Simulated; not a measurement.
# AsH₂F (singlet): PBE, r2SCAN, PBE0, B3LYP, wB97M-V, B2PLYP, PBE-QIDH over vertical spin and charge gaps and displaced geometries, cc-pVDZ

How well do these functionals follow the top wave-function level for AsH₂F (singlet) over vertical spin and charge gaps and displaced geometries?

Method: cc-pVDZ, all electrons in the functionals, frozen cores in the correlation of double hybrids and RPA; program: unnamed code, Gaussian basis.

To be run: PBE, r2SCAN, PBE0, B3LYP, wB97M-V, B2PLYP, PBE-QIDH, at charge 0, singlet; charge 0, triplet; charge 1, doublet; displaced geometry v1; displaced geometry v2 (not every functional at every point).

27 further runs of the same task are left out: 10 for a known fault of the program, 8 that didn't finish, 9 set aside as unsound or not needed.

### 1 The system

The geometry is a PBE0/def2-TZVP stationary point (not a proven minimum). No spin-orbit coupling is included. The filled d shell of As may be among the frozen orbitals whatever the setting's name suggests; the logs give the count.

4 atoms, charge 0, spin multiplicity 1.

Atoms are counted from 1 here; the program's logs count them from 0.

Bond lengths: F1–As2 1.753 Å, As2–H3 1.531 Å, As2–H4 1.531 Å. Angles: F1–As2–H3 95.5°, F1–As2–H4 95.5°, H3–As2–H4 90.8°.

No dispersion term is added; wB97M-V holds VV10 nonlocal correlation. B3LYP takes the VWN-RPA correlation.

The geometry shown and the zero of energy belong to the point charge 0, singlet. The yardstick, RCCSDT(Q), and other wave-function levels (R restricted, U unrestricted, valence and pair active spaces) come from earlier runs.

### 2 PBE, charge 0, singlet

File in.yaml:

```yaml
crystal:
  periodic: [false, false, false]
  atoms:
    - {symbol: F, position_ang: [-0.051694, 0.000000, 1.407864]}
    - {symbol: As, position_ang: [0.040417, 0.000000, -0.342367]}
    - {symbol: H, position_ang: [-1.014957, -1.090185, -0.543926]}
    - {symbol: H, position_ang: [-1.014945, 1.090196, -0.543925]}
basis:
  gaussian: {orbitals: cc-pVDZ}
hamiltonian: {xc: {name: PBE}}
output: {orbitals: {seedname: orbitals}}
```

Command:

```console
dft run in.yaml --threads 1 --pin off --events-out ev --progress --plain --max-ram 2393MiB
```

Standard output:

```text
Functional definition: PBE
  name "PBE"
  cite "Perdew, Burke & Ernzerhof, Phys. Rev. Lett. 77, 3865 (1996) doi:10.1103/PhysRevLett.77.3865"
  parent pbe
  parameter kappa = 0.804
  parameter beta = 0.06672455060314922
  exchange = pbe_x(kappa = kappa, mu = beta*pi^2/3)
  correlation = pbe_c(beta = beta)
619 factors; their error is unknown
mean field evaluation 1: about -63576.5014 eV, gradient 3.0e1 eV
mean field evaluation 2: about -63568.4107 eV, gradient 7.6e1 eV
mean field evaluation 4: about -63578.0025 eV, gradient 2.6e0 eV
mean field evaluation 8: about -63578.0244 eV, gradient 1.6e-2 eV
mean field -63578.00460985 eV, -2336.4485746925 hartree, gradient 1.5e-5 eV, S^2 0.000000; 0 other end points of the search recorded, 0 dependent functions left out
reference -63578.00463157 eV, -2336.4485754907 hartree; 22, 22 occupied and 29, 29 virtual orbitals, 619 factors
Total energy: -63578.00463157 eV, -2336.4485754907 hartree
```

It took 0.6 s on 1 thread of Arm Neoverse V2, shared host.

### 3 PBE, charge 0, triplet

in.yaml: that of step 2 with these lines changed.

```diff
@@ -9,2 +9,3 @@
   gaussian: {orbitals: cc-pVDZ}
+magnetization: {spin_polarized: true, initial_magnetization: 2}
 hamiltonian: {xc: {name: PBE}}
```

The command is unchanged.

Standard output, shortened:

```text
Functional definition: PBE
  name "PBE"
  cite "Perdew, Burke & Ernzerhof, Phys. Rev. Lett. 77, 3865 (1996) doi:10.1103/PhysRevLett.77.3865"
  parent pbe
[...]
619 factors; their error is unknown
[...]
mean field -63573.61059092 eV, -2336.2870974753 hartree, gradient 5.3e-5 eV, S^2 2.001677; 6 other end points of the search recorded, 0 dependent functions left out
reference -63573.61061605 eV, -2336.2870983990 hartree; 23, 21 occupied and 28, 30 virtual orbitals, 619 factors
Total energy: -63573.61061605 eV, -2336.2870983990 hartree
```

It took 3.3 s on 1 thread of Arm Neoverse V2, shared host.

From the report: ⟨S²⟩ of the determinant 2.002 (pure triplet: 2.00).

From charge 0, singlet: +424.0 kJ/mol.

### 4 PBE, charge 1, doublet

in.yaml: that of step 3 with these lines changed.

```diff
@@ -9,3 +9,4 @@
   gaussian: {orbitals: cc-pVDZ}
-magnetization: {spin_polarized: true, initial_magnetization: 2}
+total_charge: 1
+magnetization: {spin_polarized: true, initial_magnetization: 1}
 hamiltonian: {xc: {name: PBE}}
```

The command is unchanged.

Standard output, shortened:

```text
Functional definition: PBE
  name "PBE"
  cite "Perdew, Burke & Ernzerhof, Phys. Rev. Lett. 77, 3865 (1996) doi:10.1103/PhysRevLett.77.3865"
  parent pbe
[...]
619 factors; their error is unknown
[...]
mean field -63567.68599724 eV, -2336.0693726733 hartree, gradient 1.1e-5 eV, S^2 0.751513; 3 other end points of the search recorded, 0 dependent functions left out
reference -63567.68602037 eV, -2336.0693735234 hartree; 22, 21 occupied and 29, 30 virtual orbitals, 619 factors
Total energy: -63567.68602037 eV, -2336.0693735234 hartree
```

Wall time 2.2 s (1 thread of Arm Neoverse V2, shared host).

From the report: ⟨S²⟩ of the determinant 0.752 (pure doublet: 0.75).

From charge 0, singlet: +995.6 kJ/mol.

### 5 PBE, displaced geometry v1

File in.yaml:

```yaml
crystal:
  periodic: [false, false, false]
  atoms:
    - {symbol: F, position_ang: [-0.050954, 0.012359, 1.417391]}
    - {symbol: As, position_ang: [0.040324, -0.003783, -0.343993]}
    - {symbol: H, position_ang: [-0.967086, -1.034658, -0.588166]}
    - {symbol: H, position_ang: [-1.069851, 1.082909, -0.558362]}
basis:
  gaussian: {orbitals: cc-pVDZ}
hamiltonian: {xc: {name: PBE}}
output: {orbitals: {seedname: orbitals}}
```

Launched as before.

Standard output, shortened:

```text
Functional definition: PBE
  name "PBE"
  cite "Perdew, Burke & Ernzerhof, Phys. Rev. Lett. 77, 3865 (1996) doi:10.1103/PhysRevLett.77.3865"
  parent pbe
[...]
619 factors; their error is unknown
[...]
mean field -63577.94162817 eV, -2336.4462601586 hartree, gradient 4.2e-5 eV, S^2 0.000000; 0 other end points of the search recorded, 0 dependent functions left out
reference -63577.94164962 eV, -2336.4462609470 hartree; 22, 22 occupied and 29, 29 virtual orbitals, 619 factors
Total energy: -63577.94164962 eV, -2336.4462609470 hartree
```

It took 0.6 s on 1 thread of Arm Neoverse V2, shared host.

From charge 0, singlet: +6.1 kJ/mol.

### 6 PBE, displaced geometry v2

File in.yaml:

```yaml
crystal:
  periodic: [false, false, false]
  atoms:
    - {symbol: F, position_ang: [0.078047, -0.005454, 1.398547]}
    - {symbol: As, position_ang: [0.005284, 0.002920, -0.340090]}
    - {symbol: H, position_ang: [-0.973470, -1.119689, -0.549830]}
    - {symbol: H, position_ang: [-0.890349, 1.005423, -0.531615]}
basis:
  gaussian: {orbitals: cc-pVDZ}
hamiltonian: {xc: {name: PBE}}
output: {orbitals: {seedname: orbitals}}
```

Launched as before.

Standard output, shortened:

```text
Functional definition: PBE
  name "PBE"
  cite "Perdew, Burke & Ernzerhof, Phys. Rev. Lett. 77, 3865 (1996) doi:10.1103/PhysRevLett.77.3865"
  parent pbe
[...]
619 factors; their error is unknown
[...]
mean field -63577.51435534 eV, -2336.4305581718 hartree, gradient 8.8e-5 eV, S^2 0.000000; 0 other end points of the search recorded, 0 dependent functions left out
reference -63577.51437673 eV, -2336.4305589579 hartree; 22, 22 occupied and 29, 29 virtual orbitals, 619 factors
Total energy: -63577.51437673 eV, -2336.4305589579 hartree
```

Wall time 0.57 s (1 thread of Arm Neoverse V2, shared host).

From charge 0, singlet: +47.3 kJ/mol.

### 7 r2SCAN, charge 0, singlet

File in.yaml:

```yaml
crystal:
  periodic: [false, false, false]
  atoms:
    - {symbol: F, position_ang: [-0.051694, 0.000000, 1.407864]}
    - {symbol: As, position_ang: [0.040417, 0.000000, -0.342367]}
    - {symbol: H, position_ang: [-1.014957, -1.090185, -0.543926]}
    - {symbol: H, position_ang: [-1.014945, 1.090196, -0.543925]}
basis:
  gaussian: {orbitals: cc-pVDZ}
hamiltonian: {xc: {name: r2SCAN}}
output: {forces: true}
```

Same command.

Standard output, shortened:

```text
Functional definition: r2SCAN
  name "r2SCAN"
  cite "Furness, Kaplan, Ning, Perdew & Sun, J. Phys. Chem. Lett. 11, 8208 (2020) doi:10.1021/acs.jpclett.0c02405"
  cite "Furness, Kaplan, Ning, Perdew & Sun, J. Phys. Chem. Lett. 11, 9248 (2020) doi:10.1021/acs.jpclett.0c03077"
  parent r2scan
[...]
619 factors; their error is unknown
[...]
Total energy: -63588.39765981 eV, -2336.8305122342 hartree
Atom 0 at    -0.051694     0.000000     1.407864 Å, force     0.023387    -0.000000     0.687944 eV/Å
Atom 1 at     0.040417     0.000000    -0.342367 Å, force     0.193913    -0.000001    -0.547617 eV/Å
Atom 2 at    -1.014957    -1.090185    -0.543926 Å, force    -0.108650    -0.066383    -0.070163 eV/Å
Atom 3 at    -1.014945     1.090196    -0.543925 Å, force    -0.108649     0.066385    -0.070163 eV/Å
Dipole moment:    -0.060529     0.000000    -0.393669 e Å
```

It took 1.7 s on 1 thread of Arm Neoverse V2, shared host.

### 8 r2SCAN, charge 0, triplet

in.yaml: that of step 7 with these lines changed.

```diff
@@ -9,2 +9,3 @@
   gaussian: {orbitals: cc-pVDZ}
+magnetization: {spin_polarized: true, initial_magnetization: 2}
 hamiltonian: {xc: {name: r2SCAN}}
```

Launched as before.

Standard output:

```text
Functional definition: r2SCAN
  name "r2SCAN"
  cite "Furness, Kaplan, Ning, Perdew & Sun, J. Phys. Chem. Lett. 11, 8208 (2020) doi:10.1021/acs.jpclett.0c02405"
  cite "Furness, Kaplan, Ning, Perdew & Sun, J. Phys. Chem. Lett. 11, 9248 (2020) doi:10.1021/acs.jpclett.0c03077"
  parent r2scan
  parameter k0 = 0.174
  parameter k1 = 0.065
  parameter a1 = 4.9479
  exchange = r2scan_x(k0 = k0, k1 = k1, a1 = a1)
  correlation = r2scan_c
619 factors; their error is unknown
mean field evaluation 1: about -63582.2852 eV, gradient 2.2e1 eV
mean field evaluation 2: about -63564.7184 eV, gradient 7.0e1 eV
mean field evaluation 4: about -63583.9185 eV, gradient 2.2e0 eV
mean field evaluation 8: about -63583.9554 eV, gradient 1.1e-1 eV
mean field evaluation 16: about -63583.9353 eV, gradient 9.0e-5 eV
mean field -63583.93528178 eV, -2336.6665228662 hartree, gradient 9.0e-5 eV, S^2 2.003730; 3 other end points of the search recorded, 0 dependent functions left out
the calculation of the forces begins
reference -63583.93528962 eV, -2336.6665231544 hartree; 23, 21 occupied and 28, 30 virtual orbitals, 619 factors
Total energy: -63583.93528962 eV, -2336.6665231544 hartree
Atom 0 at    -0.051694     0.000000     1.407864 Å, force    -0.266038     0.000000     3.852523 eV/Å
Atom 1 at     0.040417     0.000000    -0.342367 Å, force    -1.415971     0.000009    -4.278717 eV/Å
Atom 2 at    -1.014957    -1.090185    -0.543926 Å, force     0.841001    -0.656296     0.213097 eV/Å
Atom 3 at    -1.014945     1.090196    -0.543925 Å, force     0.841008     0.656287     0.213097 eV/Å
Dipole moment:    -0.042720     0.000000    -0.347425 e Å
```

Run time: 6.5 s. Hardware: 1 thread of Arm Neoverse V2, shared host.

From the report: ⟨S²⟩ of the determinant 2.004 (pure triplet: 2.00).

From charge 0, singlet: +430.6 kJ/mol.

### 9 r2SCAN, charge 1, doublet

in.yaml: that of step 8 with these lines changed.

```diff
@@ -9,4 +9,4 @@
   gaussian: {orbitals: cc-pVDZ}
-magnetization: {spin_polarized: true, initial_magnetization: 2}
+total_charge: 1
+magnetization: {spin_polarized: true, initial_magnetization: 1}
 hamiltonian: {xc: {name: r2SCAN}}
-output: {forces: true}
```

The command is unchanged.

Standard output, shortened:

```text
Functional definition: r2SCAN
  name "r2SCAN"
  cite "Furness, Kaplan, Ning, Perdew & Sun, J. Phys. Chem. Lett. 11, 8208 (2020) doi:10.1021/acs.jpclett.0c02405"
  cite "Furness, Kaplan, Ning, Perdew & Sun, J. Phys. Chem. Lett. 11, 9248 (2020) doi:10.1021/acs.jpclett.0c03077"
  parent r2scan
[...]
619 factors; their error is unknown
[...]
mean field -63577.89600194 eV, -2336.4445834255 hartree, gradient 8.0e-5 eV, S^2 0.753557; 0 other end points of the search recorded, 0 dependent functions left out
reference -63577.89600906 eV, -2336.4445836872 hartree; 22, 21 occupied and 29, 30 virtual orbitals, 619 factors
Total energy: -63577.89600906 eV, -2336.4445836872 hartree
```

Wall time 2.7 s (1 thread of Arm Neoverse V2, shared host).

From the report: ⟨S²⟩ of the determinant 0.754 (pure doublet: 0.75).

From charge 0, singlet: +1013.3 kJ/mol.

### 10 r2SCAN, displaced geometry v1

File in.yaml:

```yaml
crystal:
  periodic: [false, false, false]
  atoms:
    - {symbol: F, position_ang: [-0.050954, 0.012359, 1.417391]}
    - {symbol: As, position_ang: [0.040324, -0.003783, -0.343993]}
    - {symbol: H, position_ang: [-0.967086, -1.034658, -0.588166]}
    - {symbol: H, position_ang: [-1.069851, 1.082909, -0.558362]}
basis:
  gaussian: {orbitals: cc-pVDZ}
hamiltonian: {xc: {name: r2SCAN}}
```

Same command.

Standard output, shortened:

```text
Functional definition: r2SCAN
  name "r2SCAN"
  cite "Furness, Kaplan, Ning, Perdew & Sun, J. Phys. Chem. Lett. 11, 8208 (2020) doi:10.1021/acs.jpclett.0c02405"
  cite "Furness, Kaplan, Ning, Perdew & Sun, J. Phys. Chem. Lett. 11, 9248 (2020) doi:10.1021/acs.jpclett.0c03077"
  parent r2scan
[...]
619 factors; their error is unknown
[...]
mean field -63588.33676270 eV, -2336.8282743064 hartree, gradient 3.9e-5 eV, S^2 0.000000; 0 other end points of the search recorded, 0 dependent functions left out
reference -63588.33676881 eV, -2336.8282745309 hartree; 22, 22 occupied and 29, 29 virtual orbitals, 619 factors
Total energy: -63588.33676881 eV, -2336.8282745309 hartree
```

It took 1.5 s on 1 thread of Arm Neoverse V2, shared host.

From charge 0, singlet: +5.9 kJ/mol.

### 11 r2SCAN, displaced geometry v2

File in.yaml:

```yaml
crystal:
  periodic: [false, false, false]
  atoms:
    - {symbol: F, position_ang: [0.078047, -0.005454, 1.398547]}
    - {symbol: As, position_ang: [0.005284, 0.002920, -0.340090]}
    - {symbol: H, position_ang: [-0.973470, -1.119689, -0.549830]}
    - {symbol: H, position_ang: [-0.890349, 1.005423, -0.531615]}
basis:
  gaussian: {orbitals: cc-pVDZ}
hamiltonian: {xc: {name: r2SCAN}}
```

Same command.

Standard output, shortened:

```text
Functional definition: r2SCAN
  name "r2SCAN"
  cite "Furness, Kaplan, Ning, Perdew & Sun, J. Phys. Chem. Lett. 11, 8208 (2020) doi:10.1021/acs.jpclett.0c02405"
  cite "Furness, Kaplan, Ning, Perdew & Sun, J. Phys. Chem. Lett. 11, 9248 (2020) doi:10.1021/acs.jpclett.0c03077"
  parent r2scan
[...]
619 factors; their error is unknown
[...]
mean field -63587.96850003 eV, -2336.8147409031 hartree, gradient 1.4e-5 eV, S^2 0.000000; 0 other end points of the search recorded, 0 dependent functions left out
reference -63587.96850611 eV, -2336.8147411266 hartree; 22, 22 occupied and 29, 29 virtual orbitals, 619 factors
Total energy: -63587.96850611 eV, -2336.8147411266 hartree
```

Run time: 1.5 s. Hardware: 1 thread of Arm Neoverse V2, shared host.

From charge 0, singlet: +41.4 kJ/mol.

### 12 PBE0, charge 0, singlet

File in.yaml:

```yaml
crystal:
  periodic: [false, false, false]
  atoms:
    - {symbol: F, position_ang: [-0.051694, 0.000000, 1.407864]}
    - {symbol: As, position_ang: [0.040417, 0.000000, -0.342367]}
    - {symbol: H, position_ang: [-1.014957, -1.090185, -0.543926]}
    - {symbol: H, position_ang: [-1.014945, 1.090196, -0.543925]}
basis:
  gaussian: {orbitals: cc-pVDZ}
hamiltonian: {xc: {name: PBE0}}
output: {forces: true, orbitals: {seedname: orbitals}}
```

Same command.

Standard output, shortened:

```text
Functional definition: PBE0
  name "PBE0"
  cite "Adamo & Barone, J. Chem. Phys. 110, 6158 (1999) doi:10.1063/1.478522"
  cite "Perdew, Burke & Ernzerhof, Phys. Rev. Lett. 77, 3865 (1996) doi:10.1103/PhysRevLett.77.3865"
  parent pbe
[...]
544 factors; integrals over basis functions are off by at most 1.1e-3 eV
[...]
Total energy: -63579.81650535 eV, -2336.5151606241 hartree
Atom 0 at    -0.051694     0.000000     1.407864 Å, force     0.034997    -0.000000     0.558700 eV/Å
Atom 1 at     0.040417     0.000000    -0.342367 Å, force     0.122597    -0.000001    -0.421800 eV/Å
Atom 2 at    -1.014957    -1.090185    -0.543926 Å, force    -0.078797    -0.074928    -0.068450 eV/Å
Atom 3 at    -1.014945     1.090196    -0.543925 Å, force    -0.078797     0.074929    -0.068450 eV/Å
Dipole moment:    -0.058527     0.000000    -0.412681 e Å
```

Run time: 1.2 s. Hardware: 1 thread of Arm Neoverse V2, shared host.

### 13 PBE0, charge 0, triplet

in.yaml: that of step 12 with these lines changed.

```diff
@@ -9,2 +9,3 @@
   gaussian: {orbitals: cc-pVDZ}
+magnetization: {spin_polarized: true, initial_magnetization: 2}
 hamiltonian: {xc: {name: PBE0}}
```

The command is unchanged.

Standard output:

```text
Functional definition: PBE0
  name "PBE0"
  cite "Adamo & Barone, J. Chem. Phys. 110, 6158 (1999) doi:10.1063/1.478522"
  cite "Perdew, Burke & Ernzerhof, Phys. Rev. Lett. 77, 3865 (1996) doi:10.1103/PhysRevLett.77.3865"
  parent pbe
  parameter a = 0.25
  parameter kappa = 0.804
  parameter beta = 0.06672455060314922
  exchange = (1 - a)*pbe_x(kappa = kappa, mu = beta*pi^2/3) + a*exact_x
  correlation = pbe_c(beta = beta)
544 factors; integrals over basis functions are off by at most 1.1e-3 eV
mean field evaluation 1: about -63573.6465 eV, gradient 2.1e1 eV
mean field evaluation 2: about -63565.3135 eV, gradient 5.3e1 eV
mean field evaluation 4: about -63575.2391 eV, gradient 8.7e-1 eV
mean field evaluation 8: about -63575.3005 eV, gradient 1.6e-1 eV
mean field evaluation 16: about -63575.3008 eV, gradient 3.8e-5 eV
mean field -63575.30084456 eV, -2336.3492131511 hartree, gradient 3.9e-5 eV, S^2 2.003145; 2 other end points of the search recorded, 0 dependent functions left out
the calculation of the forces begins
reference -63575.30086339 eV, -2336.3492138427 hartree; 23, 21 occupied and 28, 30 virtual orbitals, 544 factors
Total energy: -63575.30086339 eV, -2336.3492138427 hartree
Atom 0 at    -0.051694     0.000000     1.407864 Å, force    -0.211260     0.000000     3.584645 eV/Å
Atom 1 at     0.040417     0.000000    -0.342367 Å, force    -1.502454     0.000009    -3.949431 eV/Å
Atom 2 at    -1.014957    -1.090185    -0.543926 Å, force     0.856854    -0.658852     0.182393 eV/Å
Atom 3 at    -1.014945     1.090196    -0.543925 Å, force     0.856861     0.658842     0.182393 eV/Å
Dipole moment:    -0.037936     0.000000    -0.376301 e Å
```

It took 2.3 s on 1 thread of Arm Neoverse V2, shared host.

From the report: ⟨S²⟩ of the determinant 2.003 (pure triplet: 2.00).

From charge 0, singlet: +435.7 kJ/mol.

### 14 PBE0, charge 1, doublet

in.yaml: that of step 13 with these lines changed.

```diff
@@ -9,4 +9,5 @@
   gaussian: {orbitals: cc-pVDZ}
-magnetization: {spin_polarized: true, initial_magnetization: 2}
+total_charge: 1
+magnetization: {spin_polarized: true, initial_magnetization: 1}
 hamiltonian: {xc: {name: PBE0}}
-output: {forces: true, orbitals: {seedname: orbitals}}
+output: {orbitals: {seedname: orbitals}}
```

Launched as before.

Standard output, shortened:

```text
Functional definition: PBE0
  name "PBE0"
  cite "Adamo & Barone, J. Chem. Phys. 110, 6158 (1999) doi:10.1063/1.478522"
  cite "Perdew, Burke & Ernzerhof, Phys. Rev. Lett. 77, 3865 (1996) doi:10.1103/PhysRevLett.77.3865"
  parent pbe
[...]
544 factors; integrals over basis functions are off by at most 1.1e-3 eV
[...]
mean field -63569.25956487 eV, -2336.1272002173 hartree, gradient 4.8e-5 eV, S^2 0.753584; 0 other end points of the search recorded, 0 dependent functions left out
reference -63569.25958228 eV, -2336.1272008571 hartree; 22, 21 occupied and 29, 30 virtual orbitals, 544 factors
Total energy: -63569.25958228 eV, -2336.1272008571 hartree
```

Run time: 1.7 s. Hardware: 1 thread of Arm Neoverse V2, shared host.

From the report: ⟨S²⟩ of the determinant 0.754 (pure doublet: 0.75).

From charge 0, singlet: +1018.6 kJ/mol.

### 15 PBE0, displaced geometry v1

File in.yaml:

```yaml
crystal:
  periodic: [false, false, false]
  atoms:
    - {symbol: F, position_ang: [-0.050954, 0.012359, 1.417391]}
    - {symbol: As, position_ang: [0.040324, -0.003783, -0.343993]}
    - {symbol: H, position_ang: [-0.967086, -1.034658, -0.588166]}
    - {symbol: H, position_ang: [-1.069851, 1.082909, -0.558362]}
basis:
  gaussian: {orbitals: cc-pVDZ}
hamiltonian: {xc: {name: PBE0}}
output: {orbitals: {seedname: orbitals}}
```

Launched as before.

Standard output, shortened:

```text
Functional definition: PBE0
  name "PBE0"
  cite "Adamo & Barone, J. Chem. Phys. 110, 6158 (1999) doi:10.1063/1.478522"
  cite "Perdew, Burke & Ernzerhof, Phys. Rev. Lett. 77, 3865 (1996) doi:10.1103/PhysRevLett.77.3865"
  parent pbe
[...]
543 factors; integrals over basis functions are off by at most 1.1e-3 eV
[...]
mean field -63579.75239302 eV, -2336.5128045395 hartree, gradient 3.3e-5 eV, S^2 0.000000; 0 other end points of the search recorded, 0 dependent functions left out
reference -63579.75240890 eV, -2336.5128051231 hartree; 22, 22 occupied and 29, 29 virtual orbitals, 543 factors
Total energy: -63579.75240890 eV, -2336.5128051231 hartree
```

It took 0.93 s on 1 thread of Arm Neoverse V2, shared host.

From charge 0, singlet: +6.2 kJ/mol.

### 16 PBE0, displaced geometry v2

File in.yaml:

```yaml
crystal:
  periodic: [false, false, false]
  atoms:
    - {symbol: F, position_ang: [0.078047, -0.005454, 1.398547]}
    - {symbol: As, position_ang: [0.005284, 0.002920, -0.340090]}
    - {symbol: H, position_ang: [-0.973470, -1.119689, -0.549830]}
    - {symbol: H, position_ang: [-0.890349, 1.005423, -0.531615]}
basis:
  gaussian: {orbitals: cc-pVDZ}
hamiltonian: {xc: {name: PBE0}}
output: {orbitals: {seedname: orbitals}}
```

The command is unchanged.

Standard output, shortened:

```text
Functional definition: PBE0
  name "PBE0"
  cite "Adamo & Barone, J. Chem. Phys. 110, 6158 (1999) doi:10.1063/1.478522"
  cite "Perdew, Burke & Ernzerhof, Phys. Rev. Lett. 77, 3865 (1996) doi:10.1103/PhysRevLett.77.3865"
  parent pbe
[...]
543 factors; integrals over basis functions are off by at most 9.5e-4 eV
[...]
mean field -63579.39163297 eV, -2336.4995468523 hartree, gradient 3.3e-5 eV, S^2 0.000000; 0 other end points of the search recorded, 0 dependent functions left out
reference -63579.39164881 eV, -2336.4995474341 hartree; 22, 22 occupied and 29, 29 virtual orbitals, 543 factors
Total energy: -63579.39164881 eV, -2336.4995474341 hartree
```

It took 0.99 s on 1 thread of Arm Neoverse V2, shared host.

From charge 0, singlet: +41.0 kJ/mol.

[end of part 1 of 3]
